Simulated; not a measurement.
# TlBi2: from the listed structure to its properties

This session takes TlBi2 and sets out to find the equilibrium cell and see whether it has a gap, which orbitals make up the states near it and how charge is shared.

Method: DFT LDA, scalar-relativistic, plane waves, PAW.

**What was measured.**

Bismuth forms honeycomb layers with thallium between them, and the Bi–Bi distances within and between layers are nearly equal, which the source takes as a sign of three-dimensional character [1]. Rietveld refinement of powder X-ray data gives $a = 5.68 \pm 0.02$ Å and $c = 3.37 \pm 0.01$ Å [1].

The polycrystals were made with excess Tl to offset losses, annealed at 210 °C and quenched [1]. They are metallic, with a resistivity of about 103.7 $\mu\Omega$ cm at 300 K, of which about 40 $\mu\Omega$ cm is residual [1]. Bulk superconductivity sets in at 6.2 K [1].

With superconductivity suppressed at 2 T, the specific heat below 4 K gives a Sommerfeld coefficient of 8.63 mJ/(mol K$^2$) and a Debye temperature of 104 K, against 83 K from resistivity [1]. The electron–phonon coupling, $\lambda = 1.38$, is derived from the transition temperature and specific-heat jump, with $\mu^* = 0.121$ adopted from earlier work [1]. Taken at face value, it puts the measured Sommerfeld coefficient at about 2.4 times the bare band value.

Sources

[1] "Superconductivity in TlBi$_2$ with a large Kadowaki-Woods ratio" (2022, arXiv:2204.04863)

Compared below:

“Superconductivity in TlBi2 with a large Kadowaki-Woods ratio”, 2022, arxiv:2204.04863 reports, for a powder of TlBi2: lattice constant a 5.68 ± 0.02 Å; lattice constant c 3.37 ± 0.01 Å.

The results are compared with them further down.

### 1 The structure to begin with

It takes space group P6/mmm (No. 191, hexagonal). Conventional cell: a = 5.709 Å, b = 5.709 Å, c = 3.394 Å, α = 90.00°, β = 90.00°, γ = 120.00°. Tl (site symmetry 6/mmm) has 2 Tl at 3.39 Å and 12 Bi at 3.71 Å as nearest neighbours. Around Bi (site symmetry -6m2) lie 5 Bi at 3.30 to 3.39 Å and 6 Tl at 3.71 Å.

Structure file:

```cif
data_structure
_symmetry_space_group_name_H-M 'P6/mmm'
_symmetry_Int_Tables_number 191
_cell_length_a 5.7087
_cell_length_b 5.7087
_cell_length_c 3.3938
_cell_angle_alpha 90.000
_cell_angle_beta 90.000
_cell_angle_gamma 120.000
_cell_volume 95.78
loop_
_atom_site_label
_atom_site_type_symbol
_atom_site_symmetry_multiplicity
_atom_site_Wyckoff_symbol
_atom_site_fract_x
_atom_site_fract_y
_atom_site_fract_z
_atom_site_occupancy
Tl1 Tl 1 a 0.00000 0.00000 0.00000 1
Bi1 Bi 2 d 0.66667 0.33333 0.50000 1
```

Source of the structure: the Materials Project (structure only).

### 2 Quick check of gap, pressure and forces

File input.yaml:

```yaml
crystal:
  lattice:
    - [5.7086645028, 0.0, 0.0]
    - [-2.8543322514, 4.9438484811, 0.0]
    - [0.0, 0.0, 3.39375558]
  atoms:
    - { symbol: Tl, position: [0.0, 0.0, 0.0] }
    - { symbol: Bi, position: [0.66666667, 0.33333333, 0.5] }
    - { symbol: Bi, position: [0.33333333, 0.66666667, 0.5] }
basis:
  ecutwfc: 420
kpoints:
  mp_grid: { grid: [6, 6, 6] }
hamiltonian:
  xc: lda
scf:
  occupations: { method: gaussian, width: 0.1 }
output:
  forces: true
  stress: true
  eigenvalues: true
```

On the command line:

```sh
$ dft run input.yaml --threads 1 --pin off --max-ram 2560MiB --backend cpu --events-out ev --progress --plain --runs-dir out
```

Standard output, cut to the lines that bear on the results:

```text
Warning: RAYON_NUM_THREADS=1 ignored (pool sized by the plan → 1); use --threads N
[...]
Pseudopotentials: kind: paw
Pseudopotential: Tl, paw, valence charge 13, recommended cutoff 420 eV (normal), Tl.paw
Pseudopotential: Bi, paw, valence charge 15, recommended cutoff 420 eV (normal), Bi.paw
Functional definition: SPW92
[...]
Crystal: 3 atoms, lattice volume = 95.781 Å³
Basis set: ecut = 420 eV, 1883 PW (Γ)
Bands: 26, of which v1, the nominal top of the filled ones, is band 22 counted from 1 (21 counted from 0)
Symmetry: 24 space group operations
Space group: P6/mmm (ITA 191), of the structure as read, at distance tolerance 4.6e-5 Å
k-points: 28 of 216
[...]
SCF iter   1: F=—  HF=-35318.282459 eV  |F-HF|=—  |Δ(HF+E_count)|=         —  Δρ=3.94e-3  dr2=1.28e-2  ethr=1.77e-3  ⟨swp⟩=6.2  Hψ=3399  notcnv=0
[...]
SCF iter   6: F=-35318.277315 eV  HF=-35318.277315 eV  |F-HF|=1.47e-9  |Δ(HF+E_count)|=   3.11e-9  Δρ=2.00e-6  dr2=2.69e-9  ethr=2.33e-10  ⟨swp⟩=6.8  Hψ=3362  notcnv=0
[...]
SCF converged after 6 iterations
Free energy (F): -35318.277315 eV
[...]
E sigma→0 (E₀):  -35318.271391 eV
Entropy (-TS):   -0.011849 eV (-3.950 meV/atom)
Fermi energy:    10.339695 eV
[...]
--- Forces (eV/Å), atoms counted from 1 ---
  atom   1  Tl    -0.00000000     0.00000000     0.00000000
  atom   2  Bi    -0.00000000    -0.00000000     0.00000000
  atom   3  Bi     0.00000000     0.00000000     0.00000000
[...]
--- Stress (GPa, compression-positive) ---
       -2.835380      -0.000000       0.000000
        0.000000      -2.835380       0.000000
        0.000000       0.000000      -3.512598
  P = ⅓ Tr σ = -3.0611 GPa (-30.611 kbar)
--- Band table (eV; the first three rows and the last of 28) ---
  k-point 0: bands = ["-12.6580", "-12.5794", "-12.5794", "-12.5578", "-12.5012", "-12.5012", "-12.4957", "-12.4957", "-12.4505", "-12.4505", "-2.6360", "-1.4988", "-1.1999", "-1.1999", "-1.0633", "-1.0633", "0.2674", "4.0888", "7.1086", "7.1086", "8.3635", "8.3635", "12.4160", "15.5014", [...]
[...]
```

It took 3.7 s on 1 thread of Arm Neoverse V1, shared host; peak memory 0.35 GiB.

Read-out: pressure -3.1 GPa, largest force 0.00 eV/Å, gap on this mesh none (metal). The gap decides the next run's mesh: 9×9×12 points.

### 3 Full relaxation

Edit input.yaml of step 2 so:

```diff
@@ -12,3 +12,3 @@
 kpoints:
-  mp_grid: { grid: [6, 6, 6] }
+  mp_grid: { grid: [9, 9, 12] }
 hamiltonian:
@@ -21 +21,6 @@
   eigenvalues: true
+relax:
+  adjacent_minimum: "off"
+  f_tol: 0.005
+  max_steps: 80
+  cell: { stress_tol: 0.05 }
```

On the command line:

```sh
$ dft run input.yaml --threads 1 --pin off --max-ram 2560MiB --backend cpu --events-out ev --progress --plain --runs-dir out
```

Standard output:

```text
Warning: RAYON_NUM_THREADS=1 ignored (pool sized by the plan → 1); use --threads N
Engine: dft, aarch64-unknown-linux-gnu
[... 4 set-up lines as earlier in the session ...]
  exchange = slater_x
  correlation = pw_c
Crystal: 3 atoms, lattice volume = 95.781 Å³
Basis set: ecut = 420 eV, 1883 PW (Γ)
Bands: 26, of which v1, the nominal top of the filled ones, is band 22 counted from 1 (21 counted from 0)
[... 2 set-up lines as earlier in the session ...]
k-points: 84 of 972
Non-local potential: Tl, projectors of the file, l = 0: 2, l = 1: 2, l = 2: 2, l = 3: 1
Non-local potential: Bi, projectors of the file, l = 0: 2, l = 1: 2, l = 2: 2, l = 3: 2
PAW form: soft (Blöchl's): semilocal exchange-correlation on the pseudo side does not see the compensation charge
PAW frozen core: Tl, regenerated for the run's functional, and the local potential with it (the file was generated under x = pbe(κ = 0.804, μ = 0.2195149727645171), c = pbe(β = 0.06672455060314922))
PAW frozen core: Bi, regenerated for the run's functional, and the local potential with it (the file was generated under x = pbe(κ = 0.804, μ = 0.2195149727645171), c = pbe(β = 0.06672455060314922))
PAW one-centre angular grid: Tl, 590 points (default); XC on 64 Gauss nodes
PAW one-centre angular grid: Bi, 590 points (default); XC on 64 Gauss nodes
Initial density: superposition of atomic densities (neutral atoms: chi_scale 0, normalization atom), corrected by the library's trained network
Initial wavefunctions: pseudopotential atomic-orbital guess
Functional: x = slater, c = lda
SCF iter   1: F=—  HF=-35318.310134 eV  |F-HF|=—  |Δ(HF+E_count)|=         —  Δρ=3.76e-3  dr2=9.56e-3  ethr=1.77e-3  ⟨swp⟩=6.2  Hψ=10187  notcnv=0
preconditioner: auto → Kerker (q_TF=auto, 2.387 Å⁻¹)  [metal: Δε(μ)=0.057 eV  Ē_g=17.269 eV  σ=0.100 eV  W_gap=0.31  n_scr=26 (ndim 8)  ℏωp=24.9 eV  f_vac=0.000  D(μ)=1.40/eV (n_scr^D=6)]
SCF iter   2: F=—  HF=-35318.306558 eV  |F-HF|=—  |Δ(HF+E_count)|=   3.58e-3  Δρ=1.85e-3  dr2=2.16e-3  ethr=2.22e-5  ⟨swp⟩=2.0  Hψ=3408  notcnv=0
SCF iter   3: F=—  HF=-35318.305973 eV  |F-HF|=—  |Δ(HF+E_count)|=   5.85e-4  Δρ=2.89e-4  dr2=1.02e-4  ethr=5.02e-6  ⟨swp⟩=3.0  Hψ=4598  notcnv=0  defer=1
SCF iter   4: F=—  HF=-35318.305955 eV  |F-HF|=—  |Δ(HF+E_count)|=   1.82e-5  Δρ=1.19e-4  dr2=2.13e-5  ethr=2.37e-7  ⟨swp⟩=2.7  Hψ=3833  notcnv=0  defer=1
SCF iter   5: F=—  HF=-35318.305934 eV  |F-HF|=—  |Δ(HF+E_count)|=   2.10e-5  Δρ=2.82e-5  dr2=1.99e-6  ethr=4.95e-8  ⟨swp⟩=2.0  Hψ=2323  notcnv=0
SCF iter   6: F=-35318.305933 eV  HF=-35318.305933 eV  |F-HF|=2.25e-8  |Δ(HF+E_count)|=   3.68e-7  Δρ=7.41e-6  dr2=6.73e-8  ethr=2.33e-10  ⟨swp⟩=5.4  Hψ=10532  notcnv=0
SCF 1 converged in 6 iterations: F = -35318.305933 eV  dr2 = 6.73e-8
relax step   1: F+E_penalty+E_count = -35318.30593339 eV  Δ(F+E_penalty+E_count) = +0.000e0 eV  max|allowed force component| = 1.480e-16 eV/Å  Δτ_max = 0.0000 Å  P = -3.210 GPa  Ω = 95.781 Å³  (6 SCF iters, dr2 threshold 1.00e-7 eV, accepted)
Crystal: 3 atoms, lattice volume = 87.872 Å³
Basis set: ecut = 420 eV, 1703 PW (Γ)
Initial density: handed on by an earlier stage of this run
Initial wavefunctions: those handed on with the density
iter 1 solved again at ethr=1.78e-5 eV; its pass at ethr=3.10e-3 eV (dr2=7.67e-3 eV) is discarded
SCF iter   1: F=—  HF=-35318.380916 eV  |F-HF|=—  |Δ(HF+E_count)|=         —  Δρ=1.85e-3  dr2=8.26e-3  ethr=1.78e-5  ⟨swp⟩=3.0  Hψ=14391  notcnv=0
preconditioner: auto → Kerker (q_TF=auto, 2.422 Å⁻¹)  [metal: Δε(μ)=0.007 eV  Ē_g=17.582 eV  σ=0.100 eV  W_gap=0.04  n_scr=26 (ndim 8)  ℏωp=26.0 eV  f_vac=0.000  D(μ)=1.52/eV (n_scr^D=6)]
SCF iter   2: F=—  HF=-35318.379518 eV  |F-HF|=—  |Δ(HF+E_count)|=   1.40e-3  Δρ=1.16e-3  dr2=3.87e-3  ethr=1.78e-5  ⟨swp⟩=1.1  Hψ=2189  notcnv=0
SCF iter   3: F=—  HF=-35318.378267 eV  |F-HF|=—  |Δ(HF+E_count)|=   1.25e-3  Δρ=2.09e-4  dr2=1.29e-4  ethr=9.00e-6  ⟨swp⟩=2.0  Hψ=2534  notcnv=0
SCF iter   4: F=—  HF=-35318.378229 eV  |F-HF|=—  |Δ(HF+E_count)|=   3.83e-5  Δρ=7.61e-5  dr2=5.57e-6  ethr=2.99e-7  ⟨swp⟩=2.0  Hψ=2560  notcnv=0
SCF iter   5: F=—  HF=-35318.378228 eV  |F-HF|=—  |Δ(HF+E_count)|=   1.04e-6  Δρ=1.57e-5  dr2=3.03e-7  ethr=1.30e-8  ⟨swp⟩=2.0  Hψ=3099  notcnv=0
SCF iter   6: F=-35318.378228 eV  HF=-35318.378228 eV  |F-HF|=1.09e-8  |Δ(HF+E_count)|=   6.41e-8  Δρ=4.81e-6  dr2=2.15e-8  ethr=6.98e-10  ⟨swp⟩=5.9  Hψ=9496  notcnv=0
SCF 2 converged in 6 iterations: F = -35318.378228 eV  dr2 = 2.15e-8
relax step   2: F+E_penalty+E_count = -35318.37822758 eV  Δ(F+E_penalty+E_count) = -7.229e-2 eV  max|allowed force component| = 4.934e-17 eV/Å  Δτ_max = 0.0000 Å  P = +0.750 GPa  Ω = 87.872 Å³  energy of the carried Pulay correction = +1.391e-3 eV  (6 SCF iters, dr2 threshold 3.00e-7 eV, accepted)
Crystal: 3 atoms, lattice volume = 89.234 Å³
Basis set: ecut = 420 eV, 1727 PW (Γ)
iter 1 solved again at ethr=3.11e-7 eV; its pass at ethr=3.10e-3 eV (dr2=1.34e-4 eV) is discarded
SCF iter   1: F=—  HF=-35318.380923 eV  |F-HF|=—  |Δ(HF+E_count)|=         —  Δρ=2.91e-4  dr2=1.54e-4  ethr=3.11e-7  ⟨swp⟩=3.1  Hψ=13714  notcnv=0
preconditioner: auto → Kerker (q_TF=auto, 2.416 Å⁻¹)  [metal: Δε(μ)=0.050 eV  Ē_g=17.551 eV  σ=0.100 eV  W_gap=0.27  n_scr=26 (ndim 8)  ℏωp=25.8 eV  f_vac=0.000  D(μ)=1.61/eV (n_scr^D=6)]
SCF iter   2: F=—  HF=-35318.380895 eV  |F-HF|=—  |Δ(HF+E_count)|=   2.81e-5  Δρ=1.75e-4  dr2=6.91e-5  ethr=3.11e-7  ⟨swp⟩=1.0  Hψ=2185  notcnv=0
SCF iter   3: F=—  HF=-35318.380874 eV  |F-HF|=—  |Δ(HF+E_count)|=   2.11e-5  Δρ=3.00e-5  dr2=2.90e-6  ethr=1.61e-7  ⟨swp⟩=2.1  Hψ=2533  notcnv=0
SCF iter   4: F=-35318.380873 eV  HF=-35318.380873 eV  |F-HF|=6.73e-8  |Δ(HF+E_count)|=   7.77e-7  Δρ=9.78e-6  dr2=1.26e-7  ethr=6.98e-10  ⟨swp⟩=5.2  Hψ=10789  notcnv=0
SCF 3 converged in 4 iterations: F = -35318.380873 eV  dr2 = 1.26e-7
relax step   3: F+E_penalty+E_count = -35318.38087309 eV  Δ(F+E_penalty+E_count) = -2.646e-3 eV  max|allowed force component| = 8.635e-17 eV/Å  Δτ_max = 0.0000 Å  P = -0.090 GPa  Ω = 89.234 Å³  energy of the carried Pulay correction = +1.142e-3 eV  (4 SCF iters, dr2 threshold 3.00e-7 eV, accepted)
Crystal: 3 atoms, lattice volume = 89.089 Å³
iter 1 solved again at ethr=4.43e-8 eV; its pass at ethr=3.10e-3 eV (dr2=1.90e-5 eV) is discarded
SCF iter   1: F=—  HF=-35318.381000 eV  |F-HF|=—  |Δ(HF+E_count)|=         —  Δρ=6.74e-5  dr2=1.24e-5  ethr=4.43e-8  ⟨swp⟩=3.1  Hψ=13027  notcnv=0
preconditioner: auto → Kerker (q_TF=auto, 2.416 Å⁻¹)  [metal: Δε(μ)=0.019 eV  Ē_g=17.552 eV  σ=0.100 eV  W_gap=0.11  n_scr=26 (ndim 8)  ℏωp=25.8 eV  f_vac=0.000  D(μ)=1.61/eV (n_scr^D=6)]
SCF iter   2: F=—  HF=-35318.380997 eV  |F-HF|=—  |Δ(HF+E_count)|=   2.09e-6  Δρ=4.39e-5  dr2=5.87e-6  ethr=2.89e-8  ⟨swp⟩=1.1  Hψ=2191  notcnv=0
SCF iter   3: F=—  HF=-35318.380996 eV  |F-HF|=—  |Δ(HF+E_count)|=   1.88e-6  Δρ=6.75e-6  dr2=9.20e-8  ethr=1.37e-8  ⟨swp⟩=2.0  Hψ=2558  notcnv=0
SCF iter   4: F=-35318.380996 eV  HF=-35318.380996 eV  |F-HF|=1.92e-9  |Δ(HF+E_count)|=   1.79e-8  Δρ=2.69e-6  dr2=7.13e-9  ethr=1.87e-10  ⟨swp⟩=5.4  Hψ=8541  notcnv=0
SCF 4 converged in 4 iterations: F = -35318.380996 eV  dr2 = 7.13e-9
relax step   4: F+E_penalty+E_count = -35318.38099557 eV  Δ(F+E_penalty+E_count) = -1.225e-4 eV  max|allowed force component| = 2.405e-16 eV/Å  Δτ_max = 0.0000 Å  P = -0.006 GPa  Ω = 89.089 Å³  energy of the carried Pulay correction = +1.169e-3 eV  (4 SCF iters, dr2 threshold 8.05e-8 eV, accepted)
Initial wavefunctions: pseudopotential atomic-orbital guess (no wavefunctions were taken with the density)
iter 1 solved again at ethr=6.18e-8 eV; its pass at ethr=3.10e-3 eV (dr2=2.66e-5 eV) is discarded
SCF iter   1: F=—  HF=-35318.379807 eV  |F-HF|=—  |Δ(HF+E_count)|=         —  Δρ=9.51e-5  dr2=1.48e-6  ethr=6.18e-8  ⟨swp⟩=3.5  Hψ=17062  notcnv=0
preconditioner: auto → Kerker (q_TF=auto, 2.416 Å⁻¹)  [metal: Δε(μ)=0.018 eV  Ē_g=17.552 eV  σ=0.100 eV  W_gap=0.10  n_scr=26 (ndim 8)  ℏωp=25.8 eV  f_vac=0.000  D(μ)=1.61/eV (n_scr^D=6)]
SCF iter   2: F=—  HF=-35318.379805 eV  |F-HF|=—  |Δ(HF+E_count)|=   1.93e-6  Δρ=4.90e-5  dr2=3.44e-7  ethr=3.45e-9  ⟨swp⟩=2.6  Hψ=3947  notcnv=0
SCF iter   3: F=—  HF=-35318.379805 eV  |F-HF|=—  |Δ(HF+E_count)|=   2.92e-8  Δρ=5.83e-6  dr2=7.21e-9  ethr=8.00e-10  ⟨swp⟩=3.0  Hψ=4061  notcnv=0
SCF iter   4: F=—  HF=-35318.379805 eV  |F-HF|=—  |Δ(HF+E_count)|=  2.18e-11  Δρ=3.54e-7  dr2=1.28e-10  ethr=1.68e-11  ⟨swp⟩=2.0  Hψ=3138  notcnv=0
SCF iter   5: F=-35318.379805 eV  HF=-35318.379805 eV  |F-HF|=0.00e0  |Δ(HF+E_count)|=  1.60e-10  Δρ=1.09e-7  dr2=1.36e-11  ethr=1.00e-12  ⟨swp⟩=6.9  Hψ=11584  notcnv=0
SCF 5 converged in 5 iterations: F = -35318.379805 eV  dr2 = 1.36e-11
relax step   5: F+E_penalty+E_count = -35318.37980514 eV  Δ(F+E_penalty+E_count) = +1.190e-3 eV  max|allowed force component| = 2.961e-16 eV/Å  Δτ_max = 0.0000 Å  P = -0.008 GPa  Ω = 89.089 Å³  stress off target by 4.87e-2 GPa  SCF on the basis re-selected at this cell (its energy is not comparable with the rows above)  (5 SCF iters)
basis re-selected at this cell: Δ(F+E_penalty+E_count) = +1.190e-3 eV, ΔP = -0.001 GPa vs the last step (what re-selecting the basis moved, of the pressure what is left beyond the Pulay correction that the steps carried, after the strain that the cell walked since its last selection, with what the two solves' SCF thresholds leave and, on support functions, any second-order correction that the steps lacked; it is no measure of the basis error at this ecutwfc). This SCF's stress stands 4.87e-2 GPa from its target on what of the cell is left free (relax.cell.stress_tol is 5.00e-2 GPa) and its largest allowed force component is 2.96e-16 eV/Å (relax.f_tol is 5.00e-3 eV/Å): within both
SCF converged after 5 iterations
Free energy (F): -35318.379805 eV
Harris-Foulkes:  -35318.379805 eV  (|F-HF|=0.00e0)
Internal energy: -35318.371752 eV  (E = F + TS)
E sigma→0 (E₀):  -35318.375778 eV
Entropy (-TS):   -0.008054 eV (-2.685 meV/atom)
Fermi energy:    11.306421 eV
--- Per-component energies (eV) ---
  E_band       = -155.904803
  E_kinetic    = 941.308638
  E_local      = -3670.605280  (includes V_loc(G=0)·N_el)
  E_nonlocal   = 1448.264793
  E_hartree    = 1205.466351
  E_xc         = -531.631141
  E_vxc        = -434.476570  (∫ρ·V_xc dr)
  E_paw        = -30572.620757  (= ΣΔE_a)
  E_vpaw       = -851.328006  (= ΣTr[D̂ρ^β])
  E_aug_tail   = -0.001011  (compensation charges beyond the density's cutoff)
  E_ewald      = -4138.402014
  E_core_change = -0.151331  (= ΣΔE_core)
  E_smearing   = -0.008054  (= −TS)
  E_closure    = 0.000000  (closes the sum)
  Σ components = -35318.379805   (vs F -35318.379805, Δ=0.00e0)
--- Forces (eV/Å), atoms counted from 1 ---
  atom   1  Tl     0.00000000     0.00000000     0.00000000
  atom   2  Bi     0.00000000    -0.00000000    -0.00000000
  atom   3  Bi     0.00000000     0.00000000     0.00000000
  max |Σ_I F_I| component: 5.55e-17 eV/Å
--- Stress (GPa, compression-positive) ---
        0.012664       0.000000      -0.000000
        0.000000       0.012664      -0.000000
       -0.000000      -0.000000      -0.048660
  P = ⅓ Tr σ = -0.0078 GPa (-0.078 kbar)
--- Band table (eV; the first three rows and the last of 84) ---
  k-point 0: bands = ["-11.6780", "-11.5610", "-11.5397", "-11.5397", "-11.4564", "-11.4564", "-11.4408", "-11.4408", "-11.3953", "-11.3953", "-1.9934", "-0.4793", "-0.1288", "-0.1288", "0.0784", "0.0784", "1.2543", "5.1452", "7.9520", "7.9520", "9.2124", "9.2124", "13.8861", "17.3118", "18.1772", "18.1772"]
  k-point 1: bands = ["-11.6609", "-11.5424", "-11.5391", "-11.5391", "-11.4629", "-11.4629", "-11.4403", "-11.4403", "-11.4007", "-11.4007", "-1.9059", "-0.4295", "-0.1236", "-0.1236", "0.0554", "0.0554", "1.3353", "5.2035", "8.0330", "8.0330", "9.3345", "9.3345", "12.9199", "16.3374", "18.1368", "18.1368"]
  k-point 2: bands = ["-11.6143", "-11.5375", "-11.5375", "-11.4913", "-11.4806", "-11.4806", "-11.4389", "-11.4389", "-11.4153", "-11.4153", "-1.6485", "-0.2930", "-0.1096", "-0.1096", "-0.0064", "-0.0064", "1.5740", "5.3666", "8.2672", "8.2672", "9.6942", "9.6942", "11.2182", "14.4655", "17.5576", "17.8182"]
  k-point 83: bands = ["-11.6044", "-11.5631", "-11.5148", "-11.5148", "-11.5143", "-11.5143", "-11.4664", "-11.3526", "-11.3167", "-11.3167", "-0.3581", "-0.3581", "-0.0586", "-0.0586", "0.2330", "1.4033", "1.4033", "6.5644", "7.3521", "7.3521", "7.4468", "11.9968", "11.9968", "12.6178", "14.5627", "14.5627"]
--- Relaxed structure (4 steps of the walk, 4 accepted, 1 SCFs on fresh bases) ---
  F+E_penalty+E_count = -35318.37980514 eV   max|allowed force component| = 2.961e-16 eV/Å   (the final SCF, on the basis selected at the relaxed cell)
  cell:  # Å, volume = 89.0889 Å³
    - [5.598359864532676, 0.0, 0.0]
    - [-2.799179932266338, 4.848321862212506, 0.0]
    - [0.0, 0.0, 3.282246603707758]
  atoms:
    - { symbol: Tl, position: [-6.410342418224974e-35, -4.761299593768731e-35, 0.0] }
    - { symbol: Bi, position: [0.6666666666666666, 0.33333333333333326, 0.5] }
    - { symbol: Bi, position: [0.33333333333333326, 0.6666666666666665, 0.5] }
```

It took 55 s on 1 thread of Arm Neoverse V1, shared host; peak memory 0.45 GiB.

The steps of the relaxation:

```csv
step,energy from step 1 (eV/cell),largest force component (eV/Å),pressure (GPa),volume (Å³)
1,0.0000,0.0000,-3.21,95.78
2,-0.0723,0.0000,0.75,87.87
3,-0.0749,0.0000,-0.09,89.23
4,-0.0751,0.0000,-0.01,89.09
5,-0.0739,0.0000,-0.01,89.09
```

Step 1 is the start. Step 5 repeats the geometry before it on a plane-wave basis chosen anew for that cell, so its energy need not be comparable with the rows above.

|  | before | after | change |
| --- | --- | --- | --- |
| a (Å) | 5.709 | 5.598 | -1.9 % |
| b (Å) | 5.709 | 5.598 | -1.9 % |
| c (Å) | 3.394 | 3.282 | -3.3 % |
| volume (Å³/atom) | 31.93 | 29.70 | -7.0 % |
| shortest distance (Å) | 3.296 | 3.232 | -1.9 % |
| space group (0.01 Å) | P6/mmm | P6/mmm | same |

The run keeps the 24 symmetry operations of the start, so it could not have lowered the symmetry.

(Continued in part 2 of 2.)
